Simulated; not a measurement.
Cu3O2:

```
Cu O
1.0
    -2.02298    2.02298    3.67362
     2.02298   -2.02298    3.67362
     2.02298    2.02298   -3.67362
Cu O
3 2
Direct
  0.00000 0.00000 0.00000
  0.75000 0.25000 0.50000
  0.25000 0.75000 0.50000
  0.50000 0.00000 0.50000
  0.00000 0.50000 0.50000
```

The cell comes from a database or a generator and needn't be the stable form of this composition.

Base run:

* Program: an electronic-structure code
* Functional: PBE
* Potentials or basis: built-in PAW
* Cutoff: 420 eV (not typed: the program's choice for these potentials)
* k mesh: 9 × 9 × 9
* Occupations: fermi-dirac, width 0.05 eV
* Spin: no spin polarisation
* Hubbard terms: Cu d U = 1 eV

Its results: band gap on the k mesh none (metal or under the smearing width); pressure 1.2 GPa.

**Question.** After a change of settings the same cell gave: band gap on the k mesh none (metal or under the smearing width); pressure 2.4 GPa. Which change was it?
A. hubbard terms from Cu d U = 1 eV to Cu d U = 5 eV
B. hubbard terms from Cu d U = 1 eV to none; hubbard projectors from ortho-atomic (the default) to none
C. hubbard terms from Cu d U = 1 eV to Cu d U = 3 eV

**Answer.** C.

Caveats: an odd number of electrons without spin polarisation forces a metal; a magnetic or distorted state may lie lower; the run has no spin polarisation; U without spin polarisation on a metal has little footing; the density of states is complete only up to the lowest level of the last band computed.

Time and hardware: 8 timed runs behind this (inputs of 5 atoms) took 19 to 24 s of wall time each (median 23 s), on 2 threads of Arm Neoverse V2. Launch command: `dft run input.yaml --threads 2 --pin off --max-ram 5632MiB --backend cpu --events-out ev --progress --plain --runs-dir out`. The hosts were shared, and the program was a development build.
